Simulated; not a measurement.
# Al16N16F: the cost of one run

Program: an electronic-structure code. Level of theory: DFT PBE, scalar-relativistic, plane waves, PAW. These are calculated values, not measurements.

4 further runs of the same task are left out: 1 that didn't finish, 3 set aside as unsound or not needed.

**1. The system as given**

The structure is cubic, space group F-43m (No. 216). The conventional cell has a = 4.403 Å, b = 4.403 Å, c = 4.403 Å, α = 90.00°, β = 90.00°, γ = 90.00°. Al (site symmetry -43m) has 4 N at 1.91 Å in its first shell of neighbours. N (site symmetry -43m) has 4 Al at 1.91 Å in its first shell of neighbours.

Structure file:

```cif
data_structure
_symmetry_space_group_name_H-M 'P 1'
_symmetry_Int_Tables_number 1
_cell_length_a 3.1135
_cell_length_b 3.1135
_cell_length_c 3.1135
_cell_angle_alpha 60.000
_cell_angle_beta 60.000
_cell_angle_gamma 60.000
_cell_volume 21.34
loop_
_atom_site_label
_atom_site_type_symbol
_atom_site_fract_x
_atom_site_fract_y
_atom_site_fract_z
_atom_site_occupancy
Al1 Al 0.00000 0.00000 0.00000 1
N1 N 0.75000 0.75000 0.75000 1
```

It goes back to an entry of the Materials Project, which need not be the stable form.

This cell was relaxed beforehand with the same method: volume 10.67 Å³/atom, gap on the mesh 3.31 eV.

The host's static dielectric tensor, from an earlier linear-response run, has a mean of 8.66.

The perfect supercell (rows -1 3 -1; 3 -1 -1; -1 -1 -1 in vectors of this cell) comes from an earlier run at this level (32 atoms, E(σ→0) -14787.3904 eV, gap 4.43 eV on its own mesh).

**2. Setting up the defect**

The extra atom is put at (0.000, 0.000, 0.750) of the supercell, the middle of a void of radius 1.91 Å. A small random displacement (spread 0.06 Å) lets the symmetry of the site break. Its neighbours are 4 Al at 1.91 Å, 6 N at 2.20 Å.

**3. Charge state 0**

File input.yaml:

```yaml
crystal:
  lattice:
    - [4.4031742003, -4.4031742003, 4.4031742003]
    - [-4.4031742003, 4.4031742003, 4.4031742003]
    - [-4.4031742003, -4.4031742003, -4.4031742003]
  atoms:
    - { symbol: Al, position: [0.25, 0.75, 0.0] }
    - { symbol: Al, position: [0.5, 0.75, 0.75] }
    - { symbol: Al, position: [0.7479913536, 0.7562032295, 0.4970578292], spin: 0.091 }
    - { symbol: Al, position: [-0.0282457575, -0.0199477351, 0.9959579276], spin: 0.091 }
    - { symbol: Al, position: [0.2605894573, 0.0071320567, 0.7660804276], spin: 0.091 }
    - { symbol: Al, position: [0.0, 0.75, 0.25] }
    - { symbol: Al, position: [0.75, 0.25, 0.0] }
    - { symbol: Al, position: [0.5, 0.0, 0.5] }
    - { symbol: Al, position: [0.75, 0.0, 0.25] }
    - { symbol: Al, position: [0.0013360649, 0.2488873632, 0.7537004079], spin: 0.091 }
    - { symbol: Al, position: [0.5, 0.5, 0.0] }
    - { symbol: Al, position: [0.25, 0.25, 0.5] }
    - { symbol: Al, position: [0.75, 0.5, 0.75] }
    - { symbol: Al, position: [0.5, 0.25, 0.25] }
    - { symbol: Al, position: [0.0, 0.5, 0.5] }
    - { symbol: Al, position: [0.25, 0.5, 0.25] }
    - { symbol: "N", position: [0.2698547692, 0.0008952474, 0.0229155378], spin: 0.091 }
    - { symbol: "N", position: [0.5, 0.0, 0.75] }
    - { symbol: "N", position: [0.7432035776, 0.0006438184, 0.4856313394], spin: 0.091 }
    - { symbol: "N", position: [0.0078712625, 0.2717281805, 0.0147711511], spin: 0.091 }
    - { symbol: "N", position: [0.2462229378, 0.2313013683, 0.7430076104], spin: 0.091 }
    - { symbol: "N", position: [0.0, 0.0, 0.25] }
    - { symbol: "N", position: [0.75, 0.5, 0.0] }
    - { symbol: "N", position: [0.5, 0.25, 0.5] }
    - { symbol: "N", position: [0.75, 0.25, 0.25] }
    - { symbol: "N", position: [0.0, 0.5, 0.75] }
    - { symbol: "N", position: [0.5, 0.75, 0.0] }
    - { symbol: "N", position: [0.25, 0.5, 0.5] }
    - { symbol: "N", position: [0.767750064, 0.7593791199, 0.7576833968], spin: 0.091 }
    - { symbol: "N", position: [0.5, 0.5, 0.25] }
    - { symbol: "N", position: [0.0088967201, 0.7562823079, 0.510663753], spin: 0.091 }
    - { symbol: "N", position: [0.25, 0.75, 0.25] }
    - { symbol: F, position: [0.0062678983, 0.0083503692, 0.7507606543], spin: 0.091 }
  host:
    lattice:
      - [0.0, 2.2015871002, 2.2015871002]
      - [2.2015871002, 0.0, 2.2015871002]
      - [2.2015871002, 2.2015871002, 0.0]
    atoms:
      - { symbol: Al, position: [0.0, 0.0, 0.0] }
      - { symbol: "N", position: [0.75, 0.75, 0.75] }
basis:
  ecutwfc: 420
  xc_grid: 2
kpoints:
  mp_grid: { grid: [2, 2, 2], shift: [0.5, 0.5, 0.5] }
hamiltonian:
  xc: pbe
scf:
  occupations: { method: gaussian, width: 0.01 }
output:
  forces: true
  stress: false
  eigenvalues: true
  populations: true
  charged_corrections:
    defect_position: [0.0, 0.0, 0.75]
    epsilon: [[8.6591, 0.0, 0.0], [0.0, 8.6591, 0.0], [0.0, 0.0, 8.6591]]
  write_density: true
  write_potential: true
  elf: true
  volumetric_format: npy
magnetization:
  spin_polarized: true
relax:
  adjacent_minimum: "off"
  f_tol: 0.025
  max_steps: 45
```

Command:

```sh
$ dft run input.yaml --threads 4 --pin off --max-ram 10240MiB --backend cpu --events-out ev --progress --plain --runs-dir out
```

What time and memory should one allow on 4 threads of Oxide Virtual Turin-like (Zen 5), shared host?

About 94 s, with a peak of 1.4 GiB.
